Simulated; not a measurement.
# SrCl3: candidate structures, part 2 of 3

Which of 2 starting structures gives the lowest energy for SrCl3? Each is relaxed alike.

DFT PBE, scalar-relativistic, plane waves, PAW. Earlier steps stand in the parts before.

**3. Full relaxation (candidate A)**

input.yaml: that of step 2 with these lines changed.

```diff
@@ -17,3 +17,3 @@
 kpoints:
-  mp_grid: { grid: [3, 3, 4] }
+  mp_grid: { grid: [6, 6, 8] }
 hamiltonian:
@@ -22,3 +22,2 @@
   occupations: { method: gaussian, width: 0.1 }
-  lower_state_search: "off"
 output:
@@ -27 +26,10 @@
   eigenvalues: true
+  write_density: true
+  write_potential: true
+  elf: true
+  volumetric_format: npy
+relax:
+  adjacent_minimum: "off"
+  f_tol: 0.01
+  max_steps: 80
+  cell: { stress_tol: 0.05 }
```

Run with:

```console
dft run input.yaml --threads 1 --pin off --max-ram 2560MiB --backend cpu --events-out ev --progress --plain --runs-dir out
```

Standard output:

```text
Warning: the atoms were moved onto the symmetric positions of the space group found under crystal.symmetry.tolerance 1.0e-5 (fractional; no operation is sought that the atoms, as they stand in a round, miss by more than twice it, and no atom is moved by as much as it), and the run uses the moved positions. Before a round's move an operation carried an atom to 1.27e-5 Å from where it should land, the largest such distance. Atom 0 (counting from 0) moved farthest, by 7.32e-6 Å; the longest move in fractions of the cell, of whichever atom, is 0.09 of the tolerance, in 1 round. To run the atoms as typed, lower crystal.symmetry.tolerance until the operations that they miss are no longer found, or set crystal.symmetry.detect: false (a key that needs symmetry detection or time reversal refuses this as the deck is read). The positions used, in the order of the run's atom list: position: [0.6666666666666666, 0.3333333333333333, 0.25]; position: [0.3333333333333333, 0.6666666666666666, 0.75]; position: [0.3460766666666667, 0.17303833333333332, 0.75]; position: [0.8269616666666666, 0.17303833333333332, 0.75]; position: [0.8269616666666666, 0.6539233333333332, 0.75]; position: [0.6539233333333332, 0.8269616666666666, 0.25]; position: [0.17303833333333332, 0.8269616666666666, 0.25]; position: [0.17303833333333332, 0.3460766666666667, 0.25]; The lattice was moved too: crystal.lattice keeps the space group found at crystal.symmetry.tolerance 1.0e-5 only nearly: the operation that it misses by the most changes a squared length by the fraction 4.85e-8. The run uses the lattice that is a stretch of the typed one, with no rotation, onto the one that keeps every operation to a double's rounding (on a very oblique basis the stretch itself rounds by more); the deck's lattice vector that moved farthest moved by 8.88e-8 Å. To run the lattice as typed, set crystal.symmetry.tolerance under 4.85e-8, the least fraction by which an operation that the lattice misses changes a squared length (the same key also sets how far an atom may lie from its image, so lowering it can lose operations that the atoms keep only within it), or set crystal.symmetry.detect: false, as for the atoms. crystal.lattice made exact, in Å and degrees: [[3.169923088883425, -5.490467846031766, 0.0], [3.169923088883425, 5.490467846031766, 0.0], [0.0, 0.0, 5.721023]]. Pasted over the deck's crystal.lattice, beside positions in fractional coordinates, it runs the same cell (given as lengths and angles, that cell in the form's own orientation, a rigid turn of the misfit's size from the one run here, for which a checkpoint.post_process_only pass over this run's state can be refused: where this run relaxes nothing, give such a pass this deck's own crystal.lattice, as typed; behind a relaxation, as crystal.lattice, the state's own cell, identity.cell in its checkpoint.json), and a matrix so pasted ends this notice, except on a very skew basis of the lattice, where the rounding of the pasted numbers themselves can read as a misfit: the cell is then moved again, and that move is told again. The lattice as run is in this notice's lattice.as_run_ang field (Run.prep()["deck_notices"] in Python, the deck_notice line of an events file, deck_notices of dft run --dry-run=json, or deck_notices in record.json in the deck's checkpoint.write directory).
Warning: RAYON_NUM_THREADS=1 ignored (pool sized by the plan → 1); use --threads N
Engine: dft, aarch64-unknown-linux-gnu
Pseudopotentials: kind: paw
Pseudopotential: Sr, paw, valence charge 10, recommended cutoff 420 eV (normal), Sr.paw
Pseudopotential: Cl, paw, valence charge 7, recommended cutoff 420 eV (normal), Cl.paw
Functional definition: PBE
  parameter kappa = 0.804
  parameter beta = 0.06672455060314922
  exchange = pbe_x(kappa = kappa, mu = beta*pi^2/3)
  correlation = pbe_c(beta = beta)
Crystal: 8 atoms, lattice volume = 199.141 Å³
Basis set: ecut = 420 eV, 3931 PW (Γ), exchange–correlation on 90×90×80 points (8 copies of the dense FFT grid, shifted against one another)
Bands: 39, of which v1, the nominal top of the filled ones, is band 31 counted from 1 (30 counted from 0)
Symmetry: 24 space group operations
Space group: P63/mmc (ITA 194), of the structure as read, at distance tolerance 5.8e-5 Å
k-points: 35 of 288
Non-local potential: Sr, projectors of the file, l = 0: 3, l = 1: 2, l = 2: 2
Non-local potential: Cl, projectors of the file, l = 0: 2, l = 1: 2, l = 2: 2
PAW form: soft (Blöchl's): semilocal exchange-correlation on the pseudo side does not see the compensation charge
PAW one-centre angular grid: Sr, 110 points (default); XC on 64 Gauss nodes
PAW one-centre angular grid: Cl, 110 points (default); XC on 64 Gauss nodes
Initial density: superposition of atomic densities (neutral atoms: chi_scale 0, normalization atom), corrected by the library's trained network
Initial wavefunctions: pseudopotential atomic-orbital guess
Functional: x = pbe(κ = 0.804, μ = 0.2195149727645171), c = pbe(β = 0.06672455060314922)
SCF iter   1: F=—  HF=-13577.657466 eV  |F-HF|=—  |Δ(HF+E_count)|=         —  Δρ=3.02e-3  dr2=1.19e-2  ethr=1.77e-3  ⟨swp⟩=10.7  Hψ=7808  notcnv=0  defer=28
preconditioner: auto → Kerker (q_TF=auto, 2.246 Å⁻¹)  [metal: Δε(μ)=0.003 eV  Ē_g=12.522 eV  σ=0.100 eV  W_gap=0.01  n_scr=28 (ndim 8)  ℏωp=20.0 eV  f_vac=0.002  D(μ)=11.68/eV (n_scr^D=130)]
SCF iter   2: F=—  HF=-13577.656500 eV  |F-HF|=—  |Δ(HF+E_count)|=   9.66e-4  Δρ=1.57e-3  dr2=4.03e-3  ethr=1.92e-5  ⟨swp⟩=2.8  Hψ=2692  notcnv=0  defer=37
SCF iter   3: F=—  HF=-13577.655170 eV  |F-HF|=—  |Δ(HF+E_count)|=   1.33e-3  Δρ=2.17e-4  dr2=1.57e-4  ethr=6.50e-6  ⟨swp⟩=2.2  Hψ=2007  notcnv=0  defer=37
SCF iter   4: F=—  HF=-13577.655149 eV  |F-HF|=—  |Δ(HF+E_count)|=   2.15e-5  Δρ=8.28e-5  dr2=3.53e-5  ethr=2.53e-7  ⟨swp⟩=2.4  Hψ=2187  notcnv=0  defer=37
SCF iter   5: F=—  HF=-13577.654984 eV  |F-HF|=—  |Δ(HF+E_count)|=   1.65e-4  Δρ=3.21e-5  dr2=4.19e-6  ethr=5.70e-8  ⟨swp⟩=2.1  Hψ=2155  notcnv=0  defer=37
SCF iter   6: F=—  HF=-13577.654985 eV  |F-HF|=—  |Δ(HF+E_count)|=   1.46e-6  Δρ=8.23e-6  dr2=5.10e-7  ethr=6.76e-9  ⟨swp⟩=2.3  Hψ=2095  notcnv=0  defer=37
SCF iter   7: F=-13577.654985 eV  HF=-13577.654985 eV  |F-HF|=5.89e-9  |Δ(HF+E_count)|=   2.01e-7  Δρ=3.84e-6  dr2=5.21e-8  ethr=1.61e-10  ⟨swp⟩=16.2  Hψ=11576  notcnv=0
SCF 1 converged in 7 iterations: F = -13577.654985 eV  dr2 = 5.21e-8
relax step   1: F+E_penalty+E_count = -13577.65498543 eV  Δ(F+E_penalty+E_count) = +0.000e0 eV  max|allowed force component| = 1.595e-2 eV/Å  Δτ_max = 0.0000 Å  P = -0.410 GPa  Ω = 199.141 Å³  (7 SCF iters, dr2 threshold 1.00e-7 eV, accepted)
Crystal: 8 atoms, lattice volume = 196.924 Å³
Basis set: ecut = 420 eV, 3859 PW (Γ), exchange–correlation on 90×90×80 points (8 copies of the dense FFT grid, shifted against one another)
Initial density: handed on by an earlier stage of this run
Initial wavefunctions: those handed on with the density
iter 1 solved again at ethr=3.50e-6 eV; its pass at ethr=3.10e-3 eV (dr2=2.17e-3 eV) is discarded
SCF iter   1: F=—  HF=-13577.659859 eV  |F-HF|=—  |Δ(HF+E_count)|=         —  Δρ=5.09e-4  dr2=2.06e-3  ethr=3.50e-6  ⟨swp⟩=2.0  Hψ=6400  notcnv=0
preconditioner: auto → Kerker (q_TF=auto, 2.250 Å⁻¹)  [metal: Δε(μ)=0.001 eV  Ē_g=12.539 eV  σ=0.100 eV  W_gap=0.01  n_scr=28 (ndim 8)  ℏωp=20.2 eV  f_vac=0.002  D(μ)=11.41/eV (n_scr^D=130)]
SCF iter   2: F=—  HF=-13577.659466 eV  |F-HF|=—  |Δ(HF+E_count)|=   3.92e-4  Δρ=3.51e-4  dr2=1.11e-3  ethr=3.32e-6  ⟨swp⟩=1.0  Hψ=1365  notcnv=0
SCF iter   3: F=—  HF=-13577.659034 eV  |F-HF|=—  |Δ(HF+E_count)|=   4.33e-4  Δρ=1.32e-4  dr2=1.25e-4  ethr=1.79e-6  ⟨swp⟩=2.7  Hψ=2468  notcnv=0
SCF iter   4: F=—  HF=-13577.658852 eV  |F-HF|=—  |Δ(HF+E_count)|=   1.82e-4  Δρ=3.72e-5  dr2=4.54e-6  ethr=2.02e-7  ⟨swp⟩=2.8  Hψ=2621  notcnv=0
SCF iter   5: F=—  HF=-13577.658856 eV  |F-HF|=—  |Δ(HF+E_count)|=   4.74e-6  Δρ=1.29e-5  dr2=6.89e-7  ethr=7.32e-9  ⟨swp⟩=2.1  Hψ=1997  notcnv=0
SCF iter   6: F=-13577.658857 eV  HF=-13577.658857 eV  |F-HF|=2.85e-8  |Δ(HF+E_count)|=   9.32e-7  Δρ=3.46e-6  dr2=4.82e-8  ethr=9.24e-10  ⟨swp⟩=13.3  Hψ=11578  notcnv=0
SCF 2 converged in 6 iterations: F = -13577.658857 eV  dr2 = 4.82e-8
relax step   2: F+E_penalty+E_count = -13577.65885735 eV  Δ(F+E_penalty+E_count) = -3.872e-3 eV  max|allowed force component| = 8.415e-3 eV/Å  Δτ_max = 0.0043 Å  P = -0.052 GPa  Ω = 196.924 Å³  energy of the carried Pulay correction = +2.789e-5 eV  (6 SCF iters, dr2 threshold 5.73e-7 eV, accepted)
Crystal: 8 atoms, lattice volume = 196.525 Å³
Basis set: ecut = 420 eV, 3847 PW (Γ), exchange–correlation on 90×90×80 points (8 copies of the dense FFT grid, shifted against one another)
iter 1 solved again at ethr=1.97e-7 eV; its pass at ethr=3.10e-3 eV (dr2=1.22e-4 eV) is discarded
SCF iter   1: F=—  HF=-13577.659358 eV  |F-HF|=—  |Δ(HF+E_count)|=         —  Δρ=1.58e-4  dr2=9.64e-5  ethr=1.97e-7  ⟨swp⟩=3.2  Hψ=7115  notcnv=0
preconditioner: auto → Kerker (q_TF=auto, 2.251 Å⁻¹)  [metal: Δε(μ)=0.002 eV  Ē_g=12.555 eV  σ=0.100 eV  W_gap=0.01  n_scr=28 (ndim 8)  ℏωp=20.2 eV  f_vac=0.002  D(μ)=11.31/eV (n_scr^D=106)]
SCF iter   2: F=—  HF=-13577.659346 eV  |F-HF|=—  |Δ(HF+E_count)|=   1.23e-5  Δρ=1.02e-4  dr2=5.16e-5  ethr=1.55e-7  ⟨swp⟩=1.0  Hψ=1365  notcnv=0
SCF iter   3: F=—  HF=-13577.659329 eV  |F-HF|=—  |Δ(HF+E_count)|=   1.61e-5  Δρ=2.84e-5  dr2=4.51e-6  ethr=8.33e-8  ⟨swp⟩=2.8  Hψ=2463  notcnv=0
SCF iter   4: F=—  HF=-13577.659175 eV  |F-HF|=—  |Δ(HF+E_count)|=   1.55e-4  Δρ=7.15e-6  dr2=1.56e-7  ethr=7.27e-9  ⟨swp⟩=2.1  Hψ=2083  notcnv=0
SCF iter   5: F=—  HF=-13577.659175 eV  |F-HF|=—  |Δ(HF+E_count)|=   1.57e-7  Δρ=2.57e-6  dr2=3.23e-8  ethr=2.51e-10  ⟨swp⟩=2.3  Hψ=2154  notcnv=0
SCF iter   6: F=-13577.659175 eV  HF=-13577.659175 eV  |F-HF|=8.84e-10  |Δ(HF+E_count)|=   2.75e-8  Δρ=7.32e-7  dr2=2.03e-9  ethr=3.66e-11  ⟨swp⟩=10.3  Hψ=9835  notcnv=0
SCF 3 converged in 6 iterations: F = -13577.659175 eV  dr2 = 2.03e-9
relax step   3: F+E_penalty+E_count = -13577.65917488 eV  Δ(F+E_penalty+E_count) = -3.175e-4 eV  max|allowed force component| = 6.392e-4 eV/Å  Δτ_max = 0.0027 Å  P = +0.015 GPa  Ω = 196.525 Å³  energy of the carried Pulay correction = +3.295e-5 eV  (6 SCF iters, dr2 threshold 2.27e-8 eV, accepted)
[... 10 lines left out ...]
relax step   4: F+E_penalty+E_count = -13577.65929635 eV  Δ(F+E_penalty+E_count) = -1.215e-4 eV  max|allowed force component| = 5.986e-3 eV/Å  Δτ_max = 0.0007 Å  P = +0.011 GPa  Ω = 196.687 Å³  energy of the carried Pulay correction = +3.090e-5 eV  (6 SCF iters, dr2 threshold 1.40e-8 eV, accepted)
Initial wavefunctions: pseudopotential atomic-orbital guess (no wavefunctions were taken with the density)
iter 1 solved again at ethr=4.33e-8 eV; its pass at ethr=3.10e-3 eV (dr2=2.69e-5 eV) is discarded
SCF iter   1: F=—  HF=-13577.659424 eV  |F-HF|=—  |Δ(HF+E_count)|=         —  Δρ=4.24e-6  dr2=7.75e-9  ethr=4.33e-8  ⟨swp⟩=4.6  Hψ=12602  notcnv=0
preconditioner: auto → Kerker (q_TF=auto, 2.251 Å⁻¹)  [metal: Δε(μ)=0.001 eV  Ē_g=12.554 eV  σ=0.100 eV  W_gap=0.01  n_scr=28 (ndim 8)  ℏωp=20.2 eV  f_vac=0.002  D(μ)=11.23/eV (n_scr^D=106)]
SCF iter   2: F=—  HF=-13577.659269 eV  |F-HF|=—  |Δ(HF+E_count)|=   1.56e-4  Δρ=2.25e-6  dr2=3.46e-9  ethr=1.25e-11  ⟨swp⟩=3.1  Hψ=3152  notcnv=0
SCF iter   3: F=—  HF=-13577.659269 eV  |F-HF|=—  |Δ(HF+E_count)|=   7.45e-9  Δρ=3.16e-7  dr2=5.62e-10  ethr=5.59e-12  ⟨swp⟩=2.4  Hψ=2494  notcnv=0
SCF iter   4: F=—  HF=-13577.659269 eV  |F-HF|=—  |Δ(HF+E_count)|=  1.86e-10  Δρ=1.59e-7  dr2=8.81e-11  ethr=1.00e-12  ⟨swp⟩=2.1  Hψ=1931  notcnv=0
iter 5 did not close the SCF: its close was put off for the readings that it lacked (scf_convergence_deferred on its scf_iter line)
SCF iter   5: F=-13577.659269 eV  HF=-13577.659269 eV  |F-HF|=9.09e-12  |Δ(HF+E_count)|=  2.91e-11  Δρ=7.06e-8  dr2=8.55e-12  ethr=1.00e-12  ⟨swp⟩=1.0  Hψ=1365  notcnv=0
iter 6 did not close the SCF: its close was put off for the readings that it lacked (scf_convergence_deferred on its scf_iter line)
SCF iter   6: F=-13577.659269 eV  HF=-13577.659269 eV  |F-HF|=0.00e0  |Δ(HF+E_count)|=  7.28e-12  Δρ=1.58e-8  dr2=8.89e-13  ethr=1.00e-12  ⟨swp⟩=1.0  Hψ=1365  notcnv=0
iter 7 did not close the SCF: its close was put off for the readings that it lacked (scf_convergence_deferred on its scf_iter line)
SCF iter   7: F=-13577.659269 eV  HF=-13577.659269 eV  |F-HF|=3.64e-12  |Δ(HF+E_count)|=    0.00e0  Δρ=5.52e-9  dr2=4.93e-14  ethr=1.00e-12  ⟨swp⟩=1.0  Hψ=1365  notcnv=0
iter 8 did not close the SCF: its close was put off for the readings that it lacked (scf_convergence_deferred on its scf_iter line)
SCF iter   8: F=-13577.659269 eV  HF=-13577.659269 eV  |F-HF|=3.64e-12  |Δ(HF+E_count)|=  1.82e-12  Δρ=2.35e-9  dr2=4.76e-15  ethr=1.00e-12  ⟨swp⟩=1.0  Hψ=1365  notcnv=0
SCF iter   9: F=-13577.659269 eV  HF=-13577.659269 eV  |F-HF|=1.82e-12  |Δ(HF+E_count)|=  1.82e-12  Δρ=5.70e-10  dr2=6.56e-16  ethr=1.00e-12  ⟨swp⟩=3.4  Hψ=4689  notcnv=0
SCF 5 converged in 9 iterations: F = -13577.659269 eV  dr2 = 6.56e-16
relax step   5: F+E_penalty+E_count = -13577.65926861 eV  Δ(F+E_penalty+E_count) = +2.774e-5 eV  max|allowed force component| = 5.994e-3 eV/Å  Δτ_max = 0.0000 Å  P = +0.011 GPa  Ω = 196.687 Å³  stress off target by 2.17e-2 GPa  SCF on the basis re-selected at this cell (its energy is not comparable with the rows above)  (9 SCF iters)
basis re-selected at this cell: Δ(F+E_penalty+E_count) = +2.774e-5 eV, ΔP = -0.000 GPa vs the last step (what re-selecting the basis moved, of the pressure what is left beyond the Pulay correction that the steps carried, after the strain that the cell walked since its last selection, with what the two solves' SCF thresholds leave and, on support functions, any second-order correction that the steps lacked; it is no measure of the basis error at this ecutwfc). This SCF's stress stands 2.17e-2 GPa from its target on what of the cell is left free (relax.cell.stress_tol is 5.00e-2 GPa) and its largest allowed force component is 5.99e-3 eV/Å (relax.f_tol is 1.00e-2 eV/Å): within both
SCF converged after 9 iterations
Free energy (F): -13577.659269 eV
Harris-Foulkes:  -13577.659269 eV  (|F-HF|=1.82e-12)
Internal energy: -13577.603126 eV  (E = F + TS)
E sigma→0 (E₀):  -13577.631197 eV
Entropy (-TS):   -0.056142 eV (-7.018 meV/atom)
Fermi energy:    4.442256 eV
--- Per-component energies (eV) ---
  E_band       = -275.868877
  E_kinetic    = 1450.968673
  E_local      = -2420.110696  (includes V_loc(G=0)·N_el)
  E_nonlocal   = 574.417645
  E_hartree    = 617.064273
  E_xc         = -987.815500
  E_vxc        = -1054.062203  (∫ρ·V_xc dr)
  E_paw        = -9343.814562  (= ΣΔE_a)
  E_vpaw       = -61.211385  (= ΣTr[D̂ρ^β])
  E_aug_tail   = 0.000543  (compensation charges beyond the density's cutoff)
  E_ewald      = -3468.313503
  E_smearing   = -0.056142  (= −TS)
  E_closure    = -0.000000  (closes the sum)
  Σ components = -13577.659269   (vs F -13577.659269, Δ=0.00e0)
--- Forces (eV/Å), atoms counted from 1 ---
  atom   1  Sr     0.00000000     0.00000000    -0.00000000
  atom   2  Sr    -0.00000000    -0.00000000     0.00000000
  atom   3  Cl    -0.00519133     0.00299721    -0.00000000
  atom   4  Cl     0.00000000    -0.00599443    -0.00000000
  atom   5  Cl     0.00519133     0.00299721    -0.00000000
  atom   6  Cl     0.00519133    -0.00299721     0.00000000
  atom   7  Cl    -0.00000000     0.00599443     0.00000000
  atom   8  Cl    -0.00519133    -0.00299721     0.00000000
  max |Σ_I F_I| component: 5.64e-18 eV/Å
--- Stress (GPa, compression-positive) ---
        0.021706      -0.000000      -0.000000
       -0.000000       0.021706       0.000000
       -0.000000       0.000000      -0.009595
  P = ⅓ Tr σ = 0.0113 GPa (0.113 kbar)
--- Band table (eV; the first three rows and the last of 35) ---
  k-point 0: bands = ["-29.5336", "-29.5284", "-11.5336", "-11.5312", "-11.5312", "-11.4884", "-11.4884", "-11.4816", "-9.9560", "-9.3663", "-8.8902", "-8.8902", "-8.6137", "-8.6137", "0.5058", "1.0549", "1.1169", "1.5686", "1.5686", "1.9100", "1.9100", "2.4557", "2.4557", "3.3911", "3.3911", "3.4580", "3.6201", "4.1528", "4.6236", "4.6236", "4.6633", "4.6633", "9.2384", "9.8706", "9.8706", "9.9439", "9.9439", "10.2031", "10.5306"]
  k-point 1: bands = ["-29.5334", "-29.5285", "-11.5402", "-11.5285", "-11.5285", "-11.4943", "-11.4889", "-11.4889", "-9.9208", "-9.3771", "-8.8823", "-8.8823", "-8.6270", "-8.6270", "0.5342", "0.9086", "1.3170", "1.5225", "1.5225", "1.8393", "1.8393", "2.5754", "2.5754", "3.4480", "3.4614", "3.4614", "3.4817", "4.1231", "4.6233", "4.6233", "4.6586", "4.6586", "9.4091", "9.7447", "9.7447", "9.9061", "9.9061", "10.1828", "10.6200"]
  k-point 2: bands = ["-29.5328", "-29.5291", "-11.5555", "-11.5241", "-11.5213", "-11.5213", "-11.4909", "-11.4909", "-9.8274", "-9.4132", "-8.8588", "-8.8588", "-8.6635", "-8.6635", "0.6081", "0.8133", "1.4467", "1.4467", "1.5633", "1.6865", "1.6865", "2.8577", "2.8577", "3.0321", "3.5502", "3.5841", "3.5841", "4.0402", "4.6230", "4.6230", "4.6468", "4.6468", "9.4927", "9.4927", "9.7538", "9.9878", "9.9878", "10.1323", "10.6253"]
  k-point 34: bands = ["-29.5307", "-29.5307", "-11.6497", "-11.6497", "-11.5581", "-11.5581", "-11.4737", "-11.4737", "-9.1910", "-9.1910", "-9.0079", "-9.0079", "-8.7751", "-8.7751", "1.1226", "1.1226", "1.6732", "1.6732", "1.7875", "1.7875", "2.6252", "2.6252", "2.6287", "2.6287", "2.8652", "2.8652", "3.4404", "3.4404", "3.7602", "3.7602", "4.0823", "4.0823", "10.6772", "10.6772", "10.6898", "10.6898", "10.9692", "10.9692", "11.0813"]
--- Relaxed structure (4 steps of the walk, 4 accepted, 1 SCFs on fresh bases) ---
  F+E_penalty+E_count = -13577.65926861 eV   max|allowed force component| = 5.994e-3 eV/Å   (the final SCF, on the basis selected at the relaxed cell)
  cell:  # Å, volume = 196.6868 Å³
    - [3.1478403903977465, -5.452219490286348, 5.472508279733308e-19]
    - [3.1478403903977465, 5.452219490286348, -5.47250827973331e-19]
    - [-1.886804588298242e-34, -5.702309277463996e-19, 5.730060375191817]
  atoms:
    - { symbol: Sr, position: [0.6666666666666666, 0.33333333333333337, 0.24999999999999997] }
    - { symbol: Sr, position: [0.33333333333333337, 0.6666666666666666, 0.7499999999999999] }
    - { symbol: Cl, position: [0.34467621730318293, 0.17233810865159144, 0.7499999999999999] }
    - { symbol: Cl, position: [0.8276618913484086, 0.17233810865159144, 0.7499999999999999] }
    - { symbol: Cl, position: [0.8276618913484086, 0.655323782696817, 0.7499999999999999] }
    - { symbol: Cl, position: [0.655323782696817, 0.8276618913484086, 0.24999999999999997] }
    - { symbol: Cl, position: [0.17233810865159144, 0.8276618913484086, 0.24999999999999997] }
    - { symbol: Cl, position: [0.17233810865159144, 0.34467621730318293, 0.24999999999999997] }
```

It took 90 s on 1 thread of Arm Neoverse V1, shared host; peak memory 0.52 GiB.

Step by step:

```
step  energy from step 1 (eV/cell)  largest force component (eV/Å)  pressure (GPa)  volume (Å³)
   1                        0.0000                          0.0159           -0.41       199.14
   2                       -0.0039                          0.0084           -0.05       196.92
   3                       -0.0042                          0.0006            0.01       196.53
   4                       -0.0043                          0.0060            0.01       196.69
   5                       -0.0043                          0.0060            0.01       196.69
```

Step 1 is the start. Step 5 repeats the geometry before it on a plane-wave basis chosen anew for that cell, so its energy need not be comparable with the rows above.

|  | before | after | change |
| --- | --- | --- | --- |
| a (Å) | 6.340 | 6.296 | -0.7 % |
| b (Å) | 6.340 | 6.296 | -0.7 % |
| c (Å) | 5.721 | 5.730 | +0.2 % |
| volume (Å³/atom) | 24.89 | 24.59 | -1.2 % |
| shortest distance (Å) | 3.049 | 3.041 | -0.3 % |
| space group (0.01 Å) | P6_3/mmc | P6_3/mmc | same |

The run keeps the 24 symmetry operations of the start, so it could not have lowered the symmetry.

Density in a lattice plane of the grid's cell (edges 6.30 and 6.30 Å, at 0.250 of the third edge), which holds Sr and Cl.

Values in e/Å³, 12 rows by 12 columns:
```
0.10 0.58 1.59 1.77 0.82 0.17 0.17 0.86 1.70 1.67 0.55 0.10
0.34 1.59 0.24 1.70 0.55 0.15 0.52 1.58 0.23 1.66 0.36 0.09
0.66 1.77 1.70 0.85 0.17 0.17 0.85 1.70 1.77 0.65 0.12 0.12
0.47 0.82 0.55 0.17 0.08 0.17 0.52 0.82 0.49 0.14 0.06 0.14
0.16 0.17 0.15 0.17 0.17 0.14 0.17 0.16 0.11 0.10 0.10 0.11
0.07 0.17 0.52 0.85 0.52 0.17 0.07 0.10 0.43 0.83 0.43 0.10
0.16 0.86 1.58 1.70 0.82 0.16 0.10 0.91 2.48 2.57 0.85 0.11
0.47 1.70 0.23 1.77 0.49 0.11 0.43 2.48 1.51 2.57 0.48 0.11
0.66 1.67 1.66 0.65 0.14 0.10 0.83 2.57 2.57 0.83 0.10 0.14
0.34 0.55 0.36 0.12 0.06 0.10 0.43 0.85 0.48 0.10 0.06 0.12
0.10 0.10 0.09 0.12 0.14 0.11 0.10 0.11 0.11 0.14 0.12 0.09
0.05 0.10 0.34 0.66 0.47 0.16 0.07 0.16 0.47 0.66 0.34 0.10
```
Columns run along the first of these edges and rows up along the second, over one cell in 12 and 12 even steps from the bottom left corner. Atoms in the plane (fractional): Sr at (0.67, 0.33), Cl at (0.66, 0.83), Cl at (0.17, 0.83), Cl at (0.17, 0.34).

ELF in the same plane.

Values, 12 rows by 12 columns:
```
0.20 0.80 0.82 0.82 0.85 0.31 0.30 0.84 0.81 0.83 0.81 0.21
0.73 0.82 0.32 0.75 0.73 0.13 0.76 0.73 0.32 0.83 0.70 0.09
0.85 0.82 0.75 0.81 0.27 0.27 0.82 0.75 0.82 0.85 0.26 0.26
0.83 0.85 0.73 0.27 0.06 0.25 0.75 0.85 0.82 0.39 0.05 0.39
0.44 0.31 0.13 0.27 0.25 0.11 0.30 0.43 0.13 0.08 0.07 0.10
0.05 0.30 0.76 0.82 0.75 0.30 0.05 0.06 0.62 0.83 0.63 0.06
0.44 0.84 0.73 0.75 0.85 0.43 0.06 0.78 0.76 0.79 0.81 0.07
0.83 0.81 0.32 0.82 0.82 0.13 0.62 0.76 0.04 0.80 0.58 0.13
0.86 0.83 0.83 0.85 0.39 0.08 0.83 0.79 0.80 0.84 0.08 0.39
0.73 0.81 0.70 0.26 0.05 0.07 0.63 0.81 0.58 0.08 0.04 0.25
0.19 0.21 0.09 0.26 0.39 0.10 0.06 0.07 0.13 0.39 0.25 0.08
0.03 0.20 0.73 0.85 0.83 0.44 0.05 0.44 0.83 0.86 0.73 0.19
```
Columns run along the first of these edges and rows up along the second, over one cell in 12 and 12 even steps from the bottom left corner. Atoms in the plane (fractional): Sr at (0.67, 0.33), Cl at (0.66, 0.83), Cl at (0.17, 0.83), Cl at (0.17, 0.34).

Both are smooth fields of the valence electrons: close to the nuclei they are not physical.

Maxima of ELF outside the ion cores: 0.89 beside Cl, off the lines to its neighbours, 0.9 Å from Cl; 0.89 in the shell around Cl, 0.8 Å from Cl.

(Part 2 of 3 ends here.)
